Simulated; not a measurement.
The system is Ta2O5.

```xyz
7
Lattice="4.4186 -3.3268 0.0000 4.4186 3.3268 0.0000 -4.1759 0.0000 4.4597" Properties=species:S:1:pos:R:3 pbc="T T T"
Ta    3.2268   -0.0887    3.9286
Ta    1.4345   -0.0887    0.5311
O     2.1661    1.6166    0.1387
O    -0.3065   -0.0836    1.2206
O     4.9678   -0.0836    3.2392
O     2.4953    1.6166    4.3210
O     2.3307   -0.2870    2.2299
```

The cell comes from a database or a generator and needn't be the stable form of this composition.

Base run:

| Quantity | Value |
| --- | --- |
| Program | unnamed code |
| Functional | LDA |
| Potentials or basis | built-in PAW |
| Cutoff | 420 eV |
| Density cutoff | 1680 eV |
| k mesh | 6 × 6 × 6 |
| Occupations | fermi-dirac, width 0.05 eV |
| Spin | no spin polarisation |
| Hubbard terms | Ta d U = 8 eV |

Its results: band gap on the k mesh 4.19 eV, indirect (least direct gap 4.33 eV); pressure -4.4 GPa; largest force 0.820 eV/Å.

Problem. After a change of settings the same cell gave: band gap on the k mesh 3.22 eV, indirect (least direct gap 3.36 eV); pressure -7.6 GPa; largest force 0.964 eV/Å. Which change was it?
A. hubbard terms from Ta d U = 8 eV to none; hubbard projectors from ortho-atomic (the default) to none
B. functional from LDA to r2SCAN; cutoff from 420 eV to 500 eV; density cutoff from 1680 eV to 2000 eV; hubbard terms from Ta d U = 8 eV to none; hubbard projectors from ortho-atomic (the default) to none
C. functional from LDA to PBEsol; hubbard terms from Ta d U = 8 eV to none; hubbard projectors from ortho-atomic (the default) to none
D. functional from LDA to PBEsol

Solution. A.


Caveats: spin-orbit coupling is left out, which moves the levels of the heavy elements; the PAW data sets come from PBE, with cores solved anew for the run's functional, which leaves a small shift of forces and pressure.

Not every run made on this cell is shown here.

Wall-clock times with 7 atoms in the input: LDA band structure, 13 s; PBEsol band structure, 15 s; PBEsol+U band structure (2 runs), 20 to 25 s each; LDA+U band structure, 27 s; r2SCAN+U band structure, 41 s; r2SCAN band structure, 53 s; LDA band structure with spin-orbit coupling, 1.7 min. They ran on 4 threads of Arm Neoverse V1 or Arm Neoverse V2. Launch command: `dft run input.yaml --threads 4 --pin off --max-ram 11264MiB --backend cpu --events-out ev --progress --plain --runs-dir out`. Each time covers all that its run computed. The hosts were shared with other jobs. The program was a development build.
